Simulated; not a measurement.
# ZnInGaO₄: a line through a two-coordinate scan, part 2 of 2

Aim: follow the energy of ZnInGaO4 (R3m, No. 160; 7 atoms in the cell) along one coordinate, normal strain along y, with the other held at normal strain along x = 7.5 %.

DFT PBEsol, scalar-relativistic, plane waves, PAW.

**5. Grid point (7.5 %, 0.0 %)**

input.yaml reads:

```yaml
crystal:
  lattice:
    - [1.6576127783, 0.9570231837, 8.5837554507]
    - [-1.7197732575, 1.0646882919, 8.5837554507]
    - [0.0621604792, -2.0217114757, 8.5837554507]
  atoms:
    - { symbol: Zn, position: [0.2186845786, 0.2186845786, 0.2186845786] }
    - { symbol: In, position: [0.0029444925, 0.0029444925, 0.0029444925] }
    - { symbol: Ga, position: [0.7871297805, 0.7871297805, 0.7871297805] }
    - { symbol: O, position: [0.2951124701, 0.2951124701, 0.2951124701] }
    - { symbol: O, position: [0.7112454058, 0.7112454058, 0.7112454058] }
    - { symbol: O, position: [0.1211663978, 0.1211663978, 0.1211663978] }
    - { symbol: O, position: [0.8637178747, 0.8637178747, 0.8637178747] }
basis:
  ecutwfc: 520.0
kpoints:
  mp_grid: { grid: [9, 9, 9] }
hamiltonian:
  xc: pbesol
  pseudopotentials: { kind: paw, paw: { folder: soft_1 } }
scf:
  occupations: { method: gaussian, width: 0.05 }
output:
  forces: true
  stress: true
  eigenvalues: true
  write_density: true
  write_potential: true
  elf: true
  volumetric_format: npy
```

Command:

```console
> dft run input.yaml --threads 2 --pin off --max-ram 4096MiB --backend cpu --events-out ev --progress --plain --runs-dir out
```

Log:

```text
Warning: <dir> the record states the generating functional pbe (its physics header spells it `PBE`), which answers neither for hamiltonian.xc's functional nor for the pbesol family's — results may be inconsistent (PPs are generated against a specific XC)
Warning: <dir> the record states the generating functional pbe (its physics header spells it `PBE`), which answers neither for hamiltonian.xc's functional nor for the pbesol family's — results may be inconsistent (PPs are generated against a specific XC)
Warning: <dir> the record states the generating functional pbe (its physics header spells it `PBE`), which answers neither for hamiltonian.xc's functional nor for the pbesol family's — results may be inconsistent (PPs are generated against a specific XC)
Warning: <dir> the record states the generating functional pbe (its physics header spells it `PBE`), which answers neither for hamiltonian.xc's functional nor for the pbesol family's — results may be inconsistent (PPs are generated against a specific XC)
Warning: RAYON_NUM_THREADS=2 ignored (pool sized by the plan → 2); use --threads N
basis.fft_grid_basis auto: the FFT boxes are laid along the combinations [[1, -1, 0], [1, 0, 0], [-1, 0, 1]] of the cell's own vectors, 3.379, 8.795 and 3.379 Å long. The dense box has 27×72×27 points. Along the cell's own vectors, as sized, it would have 72×72×72, 7.11 times as many. basis.fft_grid_basis: typed keeps the cell's own vectors: state it where this run's energies or levels are differenced outside the engine with another run's, or held beside a run that keeps those vectors. Those combinations have planes normal to reciprocal vector 3, as the cell's own vectors have. Each planar average written beside output.write_density, output.write_potential has a row for each plane of the box: 27. The volumetric files lie along those combinations, not along the cell's own vectors: a cube or XSF file states them, and fields.json those of NumPy files.
Engine: dft, aarch64-unknown-linux-gnu
Pseudopotentials: kind: paw
Pseudopotential: Zn, paw, valence charge 12, recommended cutoff 420 eV (normal), <dir>
Pseudopotential: In, paw, valence charge 13, recommended cutoff 420 eV (normal), <dir>
Pseudopotential: Ga, paw, valence charge 13, recommended cutoff 420 eV (normal), <dir>
Pseudopotential: O, paw, valence charge 6, recommended cutoff 420 eV (normal), <dir>
Functional definition: PBEsol
  exchange = pbesol_x
  correlation = pbesol_c
Crystal: 7 atoms, lattice volume = 87.830 Å³
Basis set: ecut = 520 eV, 2395 PW (Γ), FFT grids on a1−a2, a1, −a1+a3, exchange–correlation on 54×144×54 points (8 copies of the dense FFT grid, shifted against one another)
Bands: 38, of which v1, the nominal top of the filled ones, is band 31 counted from 1 (30 counted from 0)
Symmetry: 2 space group operations
Space group: Cm (ITA 8), of the structure as read, at distance tolerance 4.4e-5 Å
k-points: 205 of 729 (time reversal used)
Non-local potential: Zn, projectors of the file, l = 0: 2, l = 1: 2, l = 2: 3, l = 3: 1
Non-local potential: In, projectors of the file, l = 0: 2, l = 1: 2, l = 2: 2, l = 3: 1
Non-local potential: Ga, projectors of the file, l = 0: 2, l = 1: 2, l = 2: 3, l = 3: 1
Non-local potential: O, projectors of the file, l = 0: 2, l = 1: 2, l = 2: 1
PAW form: soft (Blöchl's): semilocal exchange-correlation on the pseudo side does not see the compensation charge
PAW frozen core: Zn, regenerated for the run's functional, and the local potential with it (the file was generated under x = pbe(κ = 0.804, μ = 0.2195149727645171), c = pbe(β = 0.06672455060314922))
PAW frozen core: In, regenerated for the run's functional, and the local potential with it (the file was generated under x = pbe(κ = 0.804, μ = 0.2195149727645171), c = pbe(β = 0.06672455060314922))
PAW frozen core: Ga, regenerated for the run's functional, and the local potential with it (the file was generated under x = pbe(κ = 0.804, μ = 0.2195149727645171), c = pbe(β = 0.06672455060314922))
PAW frozen core: O, regenerated for the run's functional, and the local potential with it (the file was generated under x = pbe(κ = 0.804, μ = 0.2195149727645171), c = pbe(β = 0.06672455060314922))
PAW one-centre angular grid: Zn, 590 points (default); XC on 64 Gauss nodes
PAW one-centre angular grid: In, 590 points (default); XC on 64 Gauss nodes
PAW one-centre angular grid: Ga, 590 points (default); XC on 64 Gauss nodes
PAW one-centre angular grid: O, 110 points (default); XC on 64 Gauss nodes
Initial density: superposition of atomic densities (chi_scale 0.1, normalization cell, long waves kept (reshape's long-wave potential 0.49 eV rms))
Initial wavefunctions: pseudopotential atomic-orbital guess
Functional: x = pbesol(κ = 0.804, μ = 0.12345679012345678), c = pbesol(β = 0.046)
SCF iter   1: F=—  HF=-14795.694279 eV  |F-HF|=—  |Δ(HF+E_count)|=         —  Δρ=9.31e-2  dr2=4.30e0  ethr=3.10e-3  ⟨swp⟩=6.1  Hψ=31385  notcnv=0  defer=4
preconditioner: auto → Resta (q_TF=auto, 2.574 Å⁻¹)  ε∞=4.9  [insulator: Δε(μ)=0.963 eV  Ē_g=15.885 eV  σ=0.050 eV  W_gap=1.00  n_scr=30 (ndim 8)  ℏωp=31.2 eV  f_vac=0.004  D(μ)=0.00/eV (n_scr^D=0)  ε∞_Penn≈4.9]
SCF iter   2: F=—  HF=-14794.643652 eV  |F-HF|=—  |Δ(HF+E_count)|=    1.05e0  Δρ=3.59e-2  dr2=8.63e-1  ethr=3.10e-3  ⟨swp⟩=2.2  Hψ=16026  notcnv=0  defer=412
SCF iter   3: F=—  HF=-14794.381673 eV  |F-HF|=—  |Δ(HF+E_count)|=   2.62e-1  Δρ=1.75e-2  dr2=2.44e-1  ethr=1.39e-3  ⟨swp⟩=2.1  Hψ=13944  notcnv=0  defer=411
SCF iter   4: F=—  HF=-14794.309808 eV  |F-HF|=—  |Δ(HF+E_count)|=   7.19e-2  Δρ=7.37e-3  dr2=3.45e-2  ethr=3.94e-4  ⟨swp⟩=2.7  Hψ=12982  notcnv=0  defer=403
SCF iter   5: F=—  HF=-14794.320027 eV  |F-HF|=—  |Δ(HF+E_count)|=   1.02e-2  Δρ=2.92e-3  dr2=5.91e-3  ethr=5.56e-5  ⟨swp⟩=2.0  Hψ=15742  notcnv=0  defer=413
SCF iter   6: F=—  HF=-14794.316520 eV  |F-HF|=—  |Δ(HF+E_count)|=   3.51e-3  Δρ=9.77e-4  dr2=6.84e-4  ethr=9.53e-6  ⟨swp⟩=2.0  Hψ=14065  notcnv=0  defer=413
SCF iter   7: F=—  HF=-14794.316832 eV  |F-HF|=—  |Δ(HF+E_count)|=   3.12e-4  Δρ=5.22e-4  dr2=2.00e-4  ethr=1.10e-6  ⟨swp⟩=2.0  Hψ=10977  notcnv=0  defer=413
SCF iter   8: F=—  HF=-14794.317011 eV  |F-HF|=—  |Δ(HF+E_count)|=   1.79e-4  Δρ=1.35e-4  dr2=7.79e-6  ethr=3.23e-7  ⟨swp⟩=2.0  Hψ=11820  notcnv=0  defer=413
SCF iter   9: F=—  HF=-14794.317015 eV  |F-HF|=—  |Δ(HF+E_count)|=   4.28e-6  Δρ=2.89e-5  dr2=6.45e-7  ethr=1.26e-8  ⟨swp⟩=2.2  Hψ=12546  notcnv=0  defer=413
SCF iter  10: F=-14794.317016 eV  HF=-14794.317016 eV  |F-HF|=1.36e-8  |Δ(HF+E_count)|=   5.95e-7  Δρ=9.07e-6  dr2=5.63e-8  ethr=1.61e-10  ⟨swp⟩=14.3  Hψ=61013  notcnv=0
SCF 1 converged in 10 iterations: F = -14794.317016 eV  dr2 = 5.63e-8
SCF converged after 10 iterations
Free energy (F): -14794.317016 eV
Harris-Foulkes:  -14794.317016 eV  (|F-HF|=1.36e-8)
Internal energy: -14794.317016 eV  (E = F + TS)
E sigma→0 (E₀):  -14794.317016 eV
Fermi energy:    7.633348 eV
--- Per-component energies (eV) ---
  E_band       = -42.214688
  E_kinetic    = 1143.097998
  E_local      = -5629.368468  (includes V_loc(G=0)·N_el)
  E_nonlocal   = 1282.509616
  E_hartree    = 2507.862639
  E_xc         = -558.277503
  E_vxc        = -551.851810  (∫ρ·V_xc dr)
  E_paw        = -8593.285650  (= ΣΔE_a)
  E_vpaw       = -1302.328534  (= ΣTr[D̂ρ^β])
  E_aug_tail   = 0.000903  (compensation charges beyond the density's cutoff)
  E_ewald      = -4948.893940
  E_core_change = 2.037390  (= ΣΔE_core)
  E_smearing   = -0.000000  (= −TS)
  E_closure    = 0.000000  (closes the sum)
  Σ components = -14794.317016   (vs F -14794.317016, Δ=0.00e0)
--- Forces (eV/Å), atoms counted from 1 ---
  atom   1  Zn    -0.20083940    -0.11595468    -0.41934866
  atom   2  In    -0.00668908    -0.00386194     0.15373604
  atom   3  Ga     0.22133032     0.12778512     0.14693403
  atom   4  O     -0.04621961    -0.02668491     0.38338888
  atom   5  O      0.18172355     0.10491814    -0.37753196
  atom   6  O     -0.57750645    -0.33342350     0.04570683
  atom   7  O      0.42819603     0.24721909     0.06709981
  max |Σ_I F_I| component: 1.50e-5 eV/Å
--- Stress (GPa, compression-positive) ---
       -9.057034       4.660609      -0.630353
        4.660609     -14.438643      -0.363934
       -0.630353      -0.363934      -6.701795
  P = ⅓ Tr σ = -10.0658 GPa (-100.658 kbar)
--- Band table (eV; the first three rows and the last of 205) ---
  k-point 0: bands = ["-10.7921", "-10.0832", "-9.5212", "-9.2061", "-5.9728", "-5.9724", "-5.6647", "-5.6570", "-5.5270", "-5.4907", "-5.4357", "-5.2283", "-5.2122", "-5.1109", "2.1912", "2.3883", "2.3885", "2.5732", "3.2162", "3.2307", "3.6644", "4.9855", "5.0699", "5.1231", "5.8364", "5.9160", "6.2809", "6.4401", "6.7431", "7.0696", "7.2235", "8.0390", "11.2941", "11.9605", "12.6364", "16.5060", "17.5329", "17.6756"]
  k-point 1: bands = ["-10.7231", "-10.0337", "-9.5082", "-9.2454", "-5.9557", "-5.9511", "-5.6703", "-5.6587", "-5.5199", "-5.4562", "-5.3885", "-5.2328", "-5.2133", "-5.0688", "2.1072", "2.3642", "2.4312", "2.6397", "3.0837", "3.2247", "3.4945", "4.7166", "4.9180", "5.0756", "5.6582", "5.7647", "6.1167", "6.4402", "6.6077", "6.9172", "7.1221", "8.8764", "11.4622", "12.1876", "13.0399", "16.2030", "17.0901", "17.6268"]
  k-point 2: bands = ["-10.5398", "-9.9104", "-9.5048", "-9.3070", "-5.9090", "-5.8852", "-5.6893", "-5.6603", "-5.4878", "-5.4009", "-5.3283", "-5.2269", "-5.2068", "-4.9168", "1.7585", "2.3220", "2.5250", "2.6331", "2.9211", "3.2196", "3.2690", "4.1334", "4.6115", "4.7632", "5.1609", "5.4302", "5.9196", "6.4185", "6.5234", "6.8873", "6.9465", "10.2194", "11.8631", "12.6794", "13.9531", "15.5584", "16.1451", "17.4169"]
  k-point 204: bands = ["-10.0505", "-9.8104", "-9.4775", "-9.2532", "-5.7681", "-5.7347", "-5.6753", "-5.6331", "-5.4363", "-5.3733", "-5.3420", "-5.1836", "-5.0612", "-4.4512", "0.9009", "2.1691", "2.5196", "2.6876", "2.7621", "3.2139", "3.2890", "3.6791", "3.7673", "3.9193", "4.5584", "4.8818", "5.3361", "5.9619", "6.2599", "6.5480", "7.0522", "11.7646", "12.4204", "13.1418", "14.0099", "15.6697", "15.8994", "17.2221"]
```

Wall time 2.3 min (2 threads of Arm Neoverse N1, shared host); peak memory 0.88 GiB.

Axes a, b and c in the maps are those of this run's conventional cell (a, b, c = 5.742, 3.564, 8.795 Å).

Density in a lattice plane of the grid's cell (edges 5.74 and 8.79 Å, at 0.000 of the third edge), which holds Zn and In and Ga and O.

Values in e/Å³, 12 rows by 8 columns:
```
 1.41  0.48  4.10  3.20  0.17  0.04  0.07  0.53
 0.07  0.37  3.40  1.19  0.07  0.02  0.04  0.06
 0.07  0.25  0.70  0.24  0.03  0.02  0.04  0.07
 0.54  3.40 30.28  0.49  0.04  0.04  0.29  1.45
 0.84  0.95  1.23  0.13  0.03  0.08  1.45  7.66
 0.18  0.20  0.16  0.05  0.02  0.07  0.56  0.85
 0.59  3.59  0.77  0.07  0.03  0.16  3.08  2.09
 1.35  6.18  0.61  0.05  0.04  0.38 21.51  2.69
 0.22  0.29  0.07  0.02  0.04  0.23  0.66  0.25
 0.12  0.10  0.04  0.02  0.08  1.78  5.46  0.49
 2.88  1.04  0.09  0.05  0.15  2.04  2.60  0.53
10.70  2.23  0.28  0.29  0.13  0.16  0.17  2.22
```
Columns run along the first of these edges and rows up along the second, over one cell in 8 and 12 even steps from the bottom left corner. Atoms in the plane (fractional): Zn at (0.22, 0.66), In at (0.00, 0.01), Ga at (0.79, 0.36), O at (0.30, 0.89), O at (0.71, 0.13), O at (0.12, 0.36), O at (0.86, 0.59).

ELF in the same plane.

Values, 12 rows by 8 columns:
```
0.21 0.29 0.73 0.78 0.33 0.02 0.07 0.21
0.07 0.57 0.78 0.76 0.16 0.01 0.03 0.06
0.06 0.12 0.13 0.13 0.04 0.01 0.04 0.09
0.55 0.05 0.00 0.15 0.04 0.05 0.55 0.78
0.70 0.11 0.10 0.10 0.02 0.16 0.81 0.39
0.11 0.15 0.13 0.03 0.01 0.11 0.61 0.68
0.53 0.80 0.75 0.11 0.02 0.13 0.09 0.12
0.81 0.60 0.71 0.07 0.04 0.18 0.01 0.11
0.34 0.59 0.12 0.01 0.03 0.21 0.32 0.15
0.07 0.07 0.04 0.01 0.20 0.78 0.64 0.59
0.15 0.22 0.08 0.03 0.24 0.80 0.78 0.22
0.00 0.16 0.31 0.46 0.07 0.22 0.16 0.17
```
Columns run along the first of these edges and rows up along the second, over one cell in 8 and 12 even steps from the bottom left corner. Atoms in the plane (fractional): Zn at (0.22, 0.66), In at (0.00, 0.01), Ga at (0.79, 0.36), O at (0.30, 0.89), O at (0.71, 0.13), O at (0.12, 0.36), O at (0.86, 0.59).

Both are smooth fields of the valence electrons: close to the nuclei they are not physical.

Outside the cores ELF peaks at 0.85 beside O, off the lines to its neighbours, 0.6 Å from O; 0.85 in the shell around O, 0.6 Å from O.

Energy on the map's scale: 52 meV/atom.

**6. Grid point (7.5 %, 7.5 %)**

Edit input.yaml of step 5 so:

```diff
@@ -2,5 +2,5 @@
   lattice:
-    - [1.6576127783, 0.9570231837, 8.5837554507]
-    - [-1.7197732575, 1.0646882919, 8.5837554507]
-    - [0.0621604792, -2.0217114757, 8.5837554507]
+    - [1.7819337366, 1.0287999225, 8.5837554507]
+    - [-1.7819337366, 1.0287999225, 8.5837554507]
+    - [0.0, -2.0575998451, 8.5837554507]
   atoms:
@@ -26,5 +26 @@
   eigenvalues: true
-  write_density: true
-  write_potential: true
-  elf: true
-  volumetric_format: npy
```

Command:

```console
> dft run input.yaml --threads 2 --pin off --max-ram 4096MiB --backend cpu --events-out ev --progress --plain --runs-dir out
```

Log, cut to the lines that bear on the results:

```text
Warning: <dir> the record states the generating functional pbe (its physics header spells it `PBE`), which answers neither for hamiltonian.xc's functional nor for the pbesol family's — results may be inconsistent (PPs are generated against a specific XC)
[...]
Warning: RAYON_NUM_THREADS=2 ignored (pool sized by the plan → 2); use --threads N
[...]
[... 6 set-up lines as earlier in the session ...]
[...]
Crystal: 7 atoms, lattice volume = 94.417 Å³
Basis set: ecut = 520 eV, 2569 PW (Γ), FFT grids on a1−a3, a2−a3, a3, exchange–correlation on 54×54×144 points (8 copies of the dense FFT grid, shifted against one another)
[...]
SCF iter   1: F=—  HF=-14795.103385 eV  |F-HF|=—  |Δ(HF+E_count)|=         —  Δρ=9.04e-2  dr2=4.24e0  ethr=3.10e-3  ⟨swp⟩=6.0  Hψ=12759  notcnv=0  defer=4
[...]
SCF iter  10: F=-14793.739587 eV  HF=-14793.739587 eV  |F-HF|=1.01e-8  |Δ(HF+E_count)|=   8.86e-7  Δρ=9.69e-6  dr2=7.25e-8  ethr=1.61e-10  ⟨swp⟩=6.0  Hψ=15687  notcnv=0
[...]
SCF converged after 10 iterations
Free energy (F): -14793.739587 eV
[...]
E sigma→0 (E₀):  -14793.739587 eV
Fermi energy:    6.532652 eV
[...]
--- Forces (eV/Å), atoms counted from 1 ---
  atom   1  Zn     0.00000000     0.00000000    -0.75537814
  atom   2  In    -0.00000000    -0.00000000     0.29094725
  atom   3  Ga    -0.00000000    -0.00000000     0.27188775
  atom   4  O     -0.00000000    -0.00000000     0.63395138
  atom   5  O      0.00000000     0.00000000    -0.60042353
  atom   6  O     -0.00000000    -0.00000000     0.09351108
  atom   7  O     -0.00000000    -0.00000000     0.06548989
[...]
--- Stress (GPa, compression-positive) ---
      -20.137752       0.000000       0.000000
        0.000000     -20.137752      -0.000000
        0.000000      -0.000000     -11.963177
  P = ⅓ Tr σ = -17.4129 GPa (-174.129 kbar)
--- Band table (eV; the first three rows and the last of 85) ---
[...]
```

It took 46 s on 2 threads of Arm Neoverse N1, shared host; peak memory 0.59 GiB.

That is 134 meV/atom from the zero.

**7. The run at (7.5 %, 15.0 %)**

Edit input.yaml of step 6 so:

```diff
@@ -2,5 +2,5 @@
   lattice:
-    - [1.7819337366, 1.0287999225, 8.5837554507]
-    - [-1.7819337366, 1.0287999225, 8.5837554507]
-    - [0.0, -2.0575998451, 8.5837554507]
+    - [1.906254695, 1.1005766613, 8.5837554507]
+    - [-1.8440942158, 0.9929115531, 8.5837554507]
+    - [-0.0621604792, -2.0934882145, 8.5837554507]
   atoms:
```

Command:

```console
> dft run input.yaml --threads 2 --pin off --max-ram 4096MiB --backend cpu --events-out ev --progress --plain --runs-dir out
```

Log, cut to the lines that bear on the results:

```text
Warning: <dir> the record states the generating functional pbe (its physics header spells it `PBE`), which answers neither for hamiltonian.xc's functional nor for the pbesol family's — results may be inconsistent (PPs are generated against a specific XC)
[...]
Warning: RAYON_NUM_THREADS=2 ignored (pool sized by the plan → 2); use --threads N
[...]
[... 6 set-up lines as earlier in the session ...]
[...]
Crystal: 7 atoms, lattice volume = 101.004 Å³
Basis set: ecut = 520 eV, 2705 PW (Γ), FFT grids on a1−a3, a2−a3, a3, exchange–correlation on 60×54×144 points (8 copies of the dense FFT grid, shifted against one another)
[...]
SCF iter  13: F=-14792.760943 eV  HF=-14792.760943 eV  |F-HF|=1.85e-8  |Δ(HF+E_count)|=   6.55e-8  Δρ=7.58e-6  dr2=4.10e-8  ethr=1.61e-10  ⟨swp⟩=10.4  Hψ=30013  notcnv=0
[...]
SCF converged after 13 iterations
Free energy (F): -14792.760943 eV
[...]
E sigma→0 (E₀):  -14792.760813 eV
Entropy (-TS):   -0.000260 eV (-0.037 meV/atom)
Fermi energy:    5.697645 eV
[...]
--- Forces (eV/Å), atoms counted from 1 ---
  atom   1  Zn    -0.12263093    -0.07080100    -0.93091862
  atom   2  In     0.02287876     0.01320906     0.42230316
  atom   3  Ga     0.29527260     0.17047571     0.37341630
  atom   4  O     -0.16438885    -0.09490995     0.69567457
  atom   5  O      0.02991206     0.01726974    -0.65627380
  atom   6  O      0.03299617     0.01905035     0.15150804
  atom   7  O     -0.09403768    -0.05429268    -0.05573596
[...]
--- Stress (GPa, compression-positive) ---
      -25.226359      -2.301233       0.924643
       -2.301233     -22.569124       0.533843
        0.924643       0.533843     -15.712668
  P = ⅓ Tr σ = -21.1694 GPa (-211.694 kbar)
--- Band table (eV; the first three rows and the last of 205) ---
[...]
```

Run time: 2.2 min. Hardware: 2 threads of Arm Neoverse N1, shared host; peak memory 0.95 GiB.

That is 274 meV/atom from the zero.

**8. What came out**

This closing draws on all 2 parts.

```
normal strain along y (%)  step  energy (meV/atom)  slope (meV/atom per %)  pressure (GPa)  band gap on the k-mesh (eV)  largest force on an atom (eV/Å)
                    −15.0     3                331                     −54            27.5                         1.07                              7.3
                     −7.5     4                 84                     −16             3.4                         0.97                              2.7
                      0.0     5                 52                       5           −10.1                         0.82                              0.7
                      7.5     6                134                      16           −17.4                         0.38                              0.8
                     15.0     7                274                      21           −21.2                         0.00                              0.9
```

Energies count from the relaxed crystal. Slopes come from the forces (and the stress, where the cell changes), not from differences of energies.

The lowest point computed on the line is at 0.0 %, 52 meV/atom from the zero. A fit to energies and slopes at the lowest point and its two neighbours puts the minimum at −2.29 %, with a curvature of about 2.4 meV/atom per %². Divided by the reference volume, that is a stiffness of about 330 GPa for this pattern of strain, with the ions clamped. The highest point computed, at −15.0 %, lies 280 meV/atom above the lowest. The gap on the mesh reads zero on part of the line; semilocal functionals close small gaps early. This is one cut through a surface in two coordinates; the map's lowest point lies off it. The gap on the mesh closes on part of the grid. The final runs have no spin polarisation, so a magnetic state may lie lower.

Spin-orbit coupling is left out, though the cell holds In; it can move the gap.
